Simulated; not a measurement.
# AlH3: field gradients as cell or settings change, part 3 of 4

More tests of how the quadrupolar parameters of AlH3 respond to changes of cell, atoms or settings. The cell is an entry of the Crystallography Open Database (COD). Its positions were relaxed in an earlier run. Planned: a check of xc_grid; equal xy, yz and zx shear strains of -2 %, ions relaxed; a check of chi_scale with algorithm; z stretched by +3 %, ions relaxed.

DFT, PBE, plane-wave PAW, default files, scalar-relativistic, as far as a step names no other. Earlier steps stand in the parts before.

### 4 Trying other settings (scf.initial_density.chi_scale = 0.1, scf.algorithm = direct_min)

File input.yaml:

```yaml
crystal:
  lattice:
    - [5.38062, 0.0, 0.0]
    - [0.0, 7.35553, 0.0]
    - [0.0, 0.0, 5.77509]
  atoms:
    - { symbol: Al, position: [0.0, 0.0, 0.5] }
    - { symbol: Al, position: [0.5, 0.5, 0.0] }
    - { symbol: Al, position: [0.7889083061, 0.0864860659, 0.0] }
    - { symbol: Al, position: [0.2110916939, 0.9135139341, 0.0] }
    - { symbol: Al, position: [0.2889083061, 0.4135139341, 0.5] }
    - { symbol: Al, position: [0.7110916939, 0.5864860659, 0.5] }
    - { symbol: H, position: [0.0, 0.5, 0.5] }
    - { symbol: H, position: [0.5, 0.0, 0.0] }
    - { symbol: H, position: [0.7965613289, 0.0861128075, 0.2987747659] }
    - { symbol: H, position: [0.2034386711, 0.9138871925, 0.2987747659] }
    - { symbol: H, position: [0.2965613289, 0.4138871925, 0.2012252341] }
    - { symbol: H, position: [0.7034386711, 0.5861128075, 0.2012252341] }
    - { symbol: H, position: [0.2034386711, 0.9138871925, 0.7012252341] }
    - { symbol: H, position: [0.7965613289, 0.0861128075, 0.7012252341] }
    - { symbol: H, position: [0.7034386711, 0.5861128075, 0.7987747659] }
    - { symbol: H, position: [0.2965613289, 0.4138871925, 0.7987747659] }
    - { symbol: H, position: [0.1009119588, 0.1393929536, 0.0] }
    - { symbol: H, position: [0.8990880412, 0.8606070464, 0.0] }
    - { symbol: H, position: [0.6009119588, 0.3606070464, 0.5] }
    - { symbol: H, position: [0.3990880412, 0.6393929536, 0.5] }
    - { symbol: H, position: [0.6787451005, 0.3024986582, 0.0] }
    - { symbol: H, position: [0.3212548995, 0.6975013418, 0.0] }
    - { symbol: H, position: [0.1787451005, 0.1975013418, 0.5] }
    - { symbol: H, position: [0.8212548995, 0.8024986582, 0.5] }
kpoints:
  mp_grid: { grid: [4, 3, 4] }
scf:
  occupations: { method: fermi_dirac, width: 0.02 }
  initial_density: { chi_scale: 0.1 }
  algorithm: direct_min
hamiltonian:
  xc: pbe
  pseudopotentials: { kind: paw }
output:
  forces: true
  stress: true
  populations: true
  efg:
    quadrupole_moments_barn: { Al: 0.1466, H: 0.00285783 }
    contact_densities: true
  write_density: true
  write_potential: true
  elf: true
  volumetric_format: npy
```

Started as:

```
> dft run input.yaml --threads 1 --pin off --max-ram 3072MiB --backend cpu --events-out ev --progress --plain --runs-dir out
```

Log:

```text
Warning: RAYON_NUM_THREADS=1 ignored (pool sized by the plan → 1); use --threads N
Engine: dft, aarch64-unknown-linux-gnu
Pseudopotentials: kind: paw
Pseudopotential: Al, paw, valence charge 3, recommended cutoff 420 eV (normal), Al.paw
Pseudopotential: H, paw, valence charge 1, recommended cutoff 420 eV (normal), H.paw
Functional definition: PBE
  parameter kappa = 0.804
  parameter beta = 0.06672455060314922
  exchange = pbe_x(kappa = kappa, mu = beta*pi^2/3)
  correlation = pbe_c(beta = beta)
Crystal: 24 atoms, lattice volume = 228.563 Å³
Basis set: ecut = 420 eV, 4455 PW (Γ), exchange–correlation on 72×100×80 points (8 copies of the dense FFT grid, shifted against one another)
Bands: 42, of which v1, the nominal top of the filled ones, is band 18 counted from 1 (17 counted from 0)
Symmetry: 8 space group operations
Space group: Pnnm (ITA 58), of the structure as read, at distance tolerance 6.1e-5 Å
k-points: 18 of 48
Non-local potential: Al, projectors of the file, l = 0: 2, l = 1: 2, l = 2: 1
Non-local potential: H, projectors of the file, l = 0: 2, l = 1: 1
PAW form: soft (Blöchl's): semilocal exchange-correlation on the pseudo side does not see the compensation charge
PAW one-centre angular grid: Al, 110 points (default); XC on 64 Gauss nodes
PAW one-centre angular grid: H, 110 points (default); XC on 64 Gauss nodes
Initial density: superposition of atomic densities (chi_scale 0.1, normalization cell, long waves kept (reshape's long-wave potential 0.01 eV rms))
Initial wavefunctions: pseudopotential atomic-orbital guess
Functional: x = pbe(κ = 0.804, μ = 0.2195149727645171), c = pbe(β = 0.06672455060314922)
iter 1 solved again at ethr=3.81e-2 eV; its pass at ethr=1.00e-1 eV (dr2=1.37e1 eV) is discarded
SCF iter   1: F=—  HF=-3514.974102 eV  |F-HF|=—  |Δ(HF+E_count)|=         —  Δρ=8.65e-2  dr2=1.37e1  ethr=3.81e-2  ⟨swp⟩=2.6  Hψ=4625  notcnv=0
preconditioner: auto → Resta (q_TF=auto, 2.005 Å⁻¹)  ε∞=2.6  [insulator: Δε(μ)=4.122 eV  Ē_g=11.558 eV  σ=0.020 eV  W_gap=1.00  n_scr=28 (ndim 8)  ℏωp=14.7 eV  f_vac=0.000  D(μ)=0.00/eV (n_scr^D=0)  ε∞_Penn≈2.6]
iter 2 solved again at ethr=7.63e-4 eV; its pass at ethr=3.80e-2 eV (dr2=2.75e-1 eV) is discarded
SCF iter   2: F=—  HF=-3510.775689 eV  |F-HF|=—  |Δ(HF+E_count)|=    4.20e0  Δρ=1.53e-2  dr2=3.09e-1  ethr=7.63e-4  ⟨swp⟩=6.2  Hψ=4022  notcnv=0  defer=8
SCF iter   3: F=—  HF=-3510.666861 eV  |F-HF|=—  |Δ(HF+E_count)|=   1.09e-1  Δρ=3.15e-4  dr2=3.29e-4  ethr=7.63e-4  ⟨swp⟩=2.4  Hψ=1522  notcnv=0  defer=2
SCF iter   4: F=—  HF=-3510.667109 eV  |F-HF|=—  |Δ(HF+E_count)|=   2.48e-4  Δρ=6.51e-5  dr2=1.01e-5  ethr=9.13e-7  ⟨swp⟩=4.8  Hψ=2484  notcnv=0  defer=8
SCF iter   5: F=—  HF=-3510.667110 eV  |F-HF|=—  |Δ(HF+E_count)|=   1.52e-6  Δρ=6.03e-6  dr2=1.23e-7  ethr=2.81e-8  ⟨swp⟩=3.0  Hψ=1139  notcnv=0  defer=1
SCF iter   6: F=-3510.667110 eV  HF=-3510.667110 eV  |F-HF|=7.55e-10  |Δ(HF+E_count)|=   4.15e-8  Δρ=7.96e-7  dr2=1.75e-9  ethr=3.41e-10  ⟨swp⟩=4.0  Hψ=1556  notcnv=0
SCF 1 converged in 6 iterations: F = -3510.667110 eV  dr2 = 1.75e-9
  Residual-converged pass: ⟨swp⟩=6.0  Hψ=2180  notcnv=0  max |occ|·‖R‖ = 9.6e-9 eV (tolerance 1.0e-8 eV)  dr2=1.85e-9  dr2_onsite=1.34e-10  max |Δocc| = 0.0e0
SCF converged after 6 iterations
Stability not checked: this state was not tested for a lower state beside it, because a direct minimisation reached the state, and no test of it is asked (direct_minimisation; see scf.lower_state_search)
Free energy (F): -3510.667110 eV
Harris-Foulkes:  -3510.667110 eV  (|F-HF|=7.55e-10)
Internal energy: -3510.667110 eV  (E = F + TS)
E sigma→0 (E₀):  -3510.667110 eV
Fermi energy:    2.237317 eV
--- Per-component energies (eV) ---
  E_band       = -104.099140
  E_kinetic    = 398.833793
  E_local      = -387.516396  (includes V_loc(G=0)·N_el)
  E_nonlocal   = 85.548160
  E_hartree    = 110.327639
  E_xc         = -404.096872
  E_vxc        = -387.585977  (∫ρ·V_xc dr)
  E_paw        = -2813.801087  (= ΣΔE_a)
  E_vpaw       = -34.010400  (= ΣTr[D̂ρ^β])
  E_aug_tail   = -0.023494  (compensation charges beyond the density's cutoff)
  E_ewald      = -499.938853
  E_smearing   = -0.000000  (= −TS)
  E_closure    = -0.000000  (closes the sum)
  Σ components = -3510.667110   (vs F -3510.667110, Δ=0.00e0)
--- Forces (eV/Å), atoms counted from 1 ---
  atom   1  Al     0.00000000    -0.00000000     0.00000000
  atom   2  Al    -0.00000000     0.00000000     0.00000000
  atom   3  Al     0.00234470    -0.00933509     0.00000000
  atom   4  Al    -0.00234470     0.00933509     0.00000000
  atom   5  Al     0.00234470     0.00933509     0.00000000
  atom   6  Al    -0.00234470    -0.00933509     0.00000000
  atom   7  H      0.00000000     0.00000000     0.00000000
  atom   8  H      0.00000000     0.00000000     0.00000000
  atom   9  H      0.00509342    -0.00360502     0.00732568
  atom  10  H     -0.00509342     0.00360502     0.00732568
  atom  11  H      0.00509342     0.00360502    -0.00732568
  atom  12  H     -0.00509342    -0.00360502    -0.00732568
  atom  13  H     -0.00509342     0.00360502    -0.00732568
  atom  14  H      0.00509342    -0.00360502    -0.00732568
  atom  15  H     -0.00509342    -0.00360502     0.00732568
  atom  16  H      0.00509342     0.00360502     0.00732568
  atom  17  H      0.00514369    -0.00622383     0.00000000
  atom  18  H     -0.00514369     0.00622383     0.00000000
  atom  19  H      0.00514369     0.00622383     0.00000000
  atom  20  H     -0.00514369    -0.00622383     0.00000000
  atom  21  H     -0.01211283     0.01970721     0.00000000
  atom  22  H      0.01211283    -0.01970721     0.00000000
  atom  23  H     -0.01211283    -0.01970721     0.00000000
  atom  24  H      0.01211283     0.01970721     0.00000000
  max |Σ_I F_I| component: 3.47e-18 eV/Å
--- Stress (GPa, compression-positive) ---
        1.535720       0.000000       0.000000
        0.000000       1.293611       0.000000
        0.000000       0.000000       0.845919
  P = ⅓ Tr σ = 1.2251 GPa (12.251 kbar)
--- PAW observables at the nuclei: V_zz in 10²¹ V/m², potentials from the cell's mean, atoms counted from 1 ---
  atom   1  Al V_zz =    +0.948140   η = 0.0639   by run symmetry: allowed   C_q = +3.3609 MHz
            electrostatic potential = -1222.440524 V   contact ρ = 10081.631168 e/Å³
  atom   2  Al V_zz =    +0.948140   η = 0.0639   by run symmetry: allowed   C_q = +3.3609 MHz
            electrostatic potential = -1222.440524 V   contact ρ = 10081.631168 e/Å³
  atom   3  Al V_zz =    -0.752532   η = 0.7009   by run symmetry: allowed   C_q = -2.6676 MHz
            electrostatic potential = -1222.737523 V   contact ρ = 10081.343042 e/Å³
  atom   4  Al V_zz =    -0.752532   η = 0.7009   by run symmetry: allowed   C_q = -2.6676 MHz
            electrostatic potential = -1222.737523 V   contact ρ = 10081.343042 e/Å³
  atom   5  Al V_zz =    -0.752532   η = 0.7009   by run symmetry: allowed   C_q = -2.6676 MHz
            electrostatic potential = -1222.737523 V   contact ρ = 10081.343042 e/Å³
  atom   6  Al V_zz =    -0.752532   η = 0.7009   by run symmetry: allowed   C_q = -2.6676 MHz
            electrostatic potential = -1222.737523 V   contact ρ = 10081.343042 e/Å³
  atom   7  H  V_zz =    +1.704212   η = 0.0022   by run symmetry: allowed   C_q = +0.1178 MHz
            electrostatic potential = -38.116441 V   contact ρ = 3.214107 e/Å³
  atom   8  H  V_zz =    +1.704212   η = 0.0022   by run symmetry: allowed   C_q = +0.1178 MHz
            electrostatic potential = -38.116441 V   contact ρ = 3.214107 e/Å³
  atom   9  H  V_zz =    +1.168932   η = 0.2342   by run symmetry: allowed   C_q = +0.0808 MHz
            electrostatic potential = -37.990556 V   contact ρ = 3.093576 e/Å³
  atom  10  H  V_zz =    +1.168932   η = 0.2342   by run symmetry: allowed   C_q = +0.0808 MHz
            electrostatic potential = -37.990556 V   contact ρ = 3.093576 e/Å³
  atom  11  H  V_zz =    +1.168932   η = 0.2342   by run symmetry: allowed   C_q = +0.0808 MHz
            electrostatic potential = -37.990556 V   contact ρ = 3.093576 e/Å³
  atom  12  H  V_zz =    +1.168932   η = 0.2342   by run symmetry: allowed   C_q = +0.0808 MHz
            electrostatic potential = -37.990556 V   contact ρ = 3.093576 e/Å³
  atom  13  H  V_zz =    +1.168932   η = 0.2342   by run symmetry: allowed   C_q = +0.0808 MHz
            electrostatic potential = -37.990556 V   contact ρ = 3.093576 e/Å³
  atom  14  H  V_zz =    +1.168932   η = 0.2342   by run symmetry: allowed   C_q = +0.0808 MHz
            electrostatic potential = -37.990556 V   contact ρ = 3.093576 e/Å³
  atom  15  H  V_zz =    +1.168932   η = 0.2342   by run symmetry: allowed   C_q = +0.0808 MHz
            electrostatic potential = -37.990556 V   contact ρ = 3.093576 e/Å³
  atom  16  H  V_zz =    +1.168932   η = 0.2342   by run symmetry: allowed   C_q = +0.0808 MHz
            electrostatic potential = -37.990556 V   contact ρ = 3.093576 e/Å³
  atom  17  H  V_zz =    -0.606514   η = 0.7987   by run symmetry: allowed   C_q = -0.0419 MHz
            electrostatic potential = -38.067418 V   contact ρ = 3.028936 e/Å³
  atom  18  H  V_zz =    -0.606514   η = 0.7987   by run symmetry: allowed   C_q = -0.0419 MHz
            electrostatic potential = -38.067418 V   contact ρ = 3.028936 e/Å³
  atom  19  H  V_zz =    -0.606514   η = 0.7987   by run symmetry: allowed   C_q = -0.0419 MHz
            electrostatic potential = -38.067418 V   contact ρ = 3.028936 e/Å³
  atom  20  H  V_zz =    -0.606514   η = 0.7987   by run symmetry: allowed   C_q = -0.0419 MHz
            electrostatic potential = -38.067418 V   contact ρ = 3.028936 e/Å³
  atom  21  H  V_zz =    +1.475820   η = 0.0212   by run symmetry: allowed   C_q = +0.1020 MHz
            electrostatic potential = -38.125187 V   contact ρ = 3.131853 e/Å³
  atom  22  H  V_zz =    +1.475820   η = 0.0212   by run symmetry: allowed   C_q = +0.1020 MHz
            electrostatic potential = -38.125187 V   contact ρ = 3.131853 e/Å³
  atom  23  H  V_zz =    +1.475820   η = 0.0212   by run symmetry: allowed   C_q = +0.1020 MHz
            electrostatic potential = -38.125187 V   contact ρ = 3.131853 e/Å³
  atom  24  H  V_zz =    +1.475820   η = 0.0212   by run symmetry: allowed   C_q = +0.1020 MHz
            electrostatic potential = -38.125187 V   contact ρ = 3.131853 e/Å³
--- Band table (eV; the first three rows and the last of 18) ---
  k-point 0: bands = ["-8.1568", "-6.9286", "-4.7855", "-4.6646", "-4.1583", "-3.5517", "-3.1932", "-2.9334", "-2.6776", "-2.5563", "-2.1820", "-1.9402", "-1.1091", "-1.0857", "-1.0422", "-0.9983", "-0.7150", "0.1066", "4.2324", "4.2507", "4.8614", "5.9486", "5.9657", "6.1587", "6.3734", "6.5564", "7.2754", "8.3811", "8.3898", "8.4330", "8.5073", "8.5935", "8.6467", "10.0194", "10.1444", "10.3289", "10.5175", "10.6898", "11.2110", "11.2214", "11.2487", "11.3617"]
  k-point 1: bands = ["-7.9211", "-6.8168", "-5.6770", "-4.5435", "-4.4740", "-4.0218", "-2.9723", "-2.6038", "-2.5304", "-2.2705", "-1.9324", "-1.6308", "-1.5701", "-1.1207", "-0.9842", "-0.8250", "-0.3693", "0.0512", "4.4137", "4.6742", "4.7752", "5.1418", "5.7100", "6.7031", "6.8830", "7.2787", "7.3200", "7.7998", "7.8624", "8.0369", "8.6043", "8.8609", "8.8677", "9.1996", "9.4170", "9.7419", "10.1249", "10.4575", "10.7082", "10.7442", "11.2328", "11.2981"]
  k-point 2: bands = ["-7.2688", "-7.2688", "-5.6371", "-5.6371", "-4.0359", "-4.0359", "-2.8186", "-2.8186", "-2.7441", "-2.7441", "-1.3908", "-1.3908", "-1.0400", "-1.0400", "-0.5275", "-0.5275", "-0.4287", "-0.4287", "4.3072", "4.3072", "5.6996", "5.6996", "5.8885", "5.8885", "6.9179", "6.9179", "7.2783", "7.2783", "7.9728", "7.9728", "8.5961", "8.5961", "9.0002", "9.0002", "9.7453", "9.7453", "9.8133", "9.8133", "10.3663", "10.3663", "12.0677", "12.0677"]
  k-point 17: bands = ["-6.5153", "-6.5153", "-5.9875", "-5.9875", "-5.1032", "-5.1032", "-3.3872", "-3.3872", "-2.3010", "-2.3010", "-1.7848", "-1.7848", "-0.5352", "-0.5352", "-0.3321", "-0.3321", "0.4498", "0.4498", "4.5698", "4.5698", "5.7517", "5.7517", "6.3900", "6.3900", "6.8633", "6.8633", "6.9092", "6.9092", "7.9798", "7.9798", "8.1191", "8.1191", "8.5747", "8.5747", "9.5992", "9.5992", "10.5351", "10.5351", "11.1113", "11.1113", "11.3879", "11.3879"]
--- Löwdin populations: 24 sites ---
  site symbol       q [e]
     0     Al      2.2371
     1     Al      2.2371
     2     Al      2.2815
     3     Al      2.2815
     4     Al      2.2815
     5     Al      2.2815
     6      H      1.2674
     7      H      1.2674
     8      H      1.2148
     9      H      1.2148
    10      H      1.2148
    11      H      1.2148
    12      H      1.2148
    13      H      1.2148
    14      H      1.2148
    15      H      1.2148
    16      H      1.1797
    17      H      1.1797
    18      H      1.1797
    19      H      1.1797
    20      H      1.2512
    21      H      1.2512
    22      H      1.2512
    23      H      1.2512
  spilling = 0.011758 (of n_electrons = 36.000000)
```

Wall time 41 s (1 thread of an Arm CPU, shared host); peak memory 0.59 GiB.

The run ends with gap on the mesh 3.27 eV, largest force 0.023 eV/Å, pressure 1.2 GPa.

What changed since step 1 (V_zz in 10²¹ V/m²):

```csv
site,atoms,"V_zz, PBE relaxed","V_zz, new settings","η, PBE relaxed","η, new settings"
Al1,"1, 2",0.95,0.95,0.06,0.06
Al3,"3, 4, 5, …",-0.75,-0.75,0.70,0.70
H7,"7, 8",1.70,1.70,0.00,0.00
H9,"9, 10, 11, …",1.17,1.17,0.23,0.23
H17,"17, 18, 19, …",-0.61,-0.61,0.80,0.80
H21,"21, 22, 23, …",1.48,1.48,0.02,0.02
```

The sizes of the gradients above 0.15 moved by less than 0.1 % at any site. The free energy stayed within 0.1 meV/atom.

Density in a lattice plane of the grid's cell (edges 5.38 and 7.36 Å, at 0.000 of the third edge), which holds Al and H.

Ten even steps from '0' (0.01 e/Å³) to '9' (1.95 e/Å³):
```
110000123421001222
210000011100001365
210000000000001386
100011110000000122
000123421000000000
000026941000000000
000013431000000000
000001111000000000
000000000000000000
000000000000000000
000000000000000000
000000000011110000
000000000013431000
000000000014962000
000000000012432100
122100000001111000
268310000000000001
256310000111000001
122210012432100001
111100125952100111
```
Columns run along the first of these edges and rows up along the second, over one cell in 18 and 20 even steps from the bottom left corner. Atoms in the plane (fractional): Al at (0.50, 0.50), Al at (0.79, 0.09), Al at (0.21, 0.91), H at (0.50, 0.00), H at (0.10, 0.14), H at (0.90, 0.86), H at (0.68, 0.30), H at (0.32, 0.70).

ELF in the same plane.

Ten even steps from '0' (0.00) to '9' (1.00):
```
740000699998436999
981000167885139999
982002332220049999
962389974100028999
622699999400001588
002899999510000001
003899999511110000
001368997212221000
000012320001221000
000011100100111000
000012210002321000
000012221279986310
000001111599999830
010000001599999820
688510000499999622
999982000147998326
999994002223320028
999993158876100018
799963489999600004
455412799999721455
```
Columns run along the first of these edges and rows up along the second, over one cell in 18 and 20 even steps from the bottom left corner. Atoms in the plane (fractional): Al at (0.50, 0.50), Al at (0.79, 0.09), Al at (0.21, 0.91), H at (0.50, 0.00), H at (0.10, 0.14), H at (0.90, 0.86), H at (0.68, 0.30), H at (0.32, 0.70).

Both are smooth fields of the valence electrons: close to the nuclei they are not physical.

The highest ELF values outside the cores: 1.00 at H.

(Part 3 of 4 ends here.)
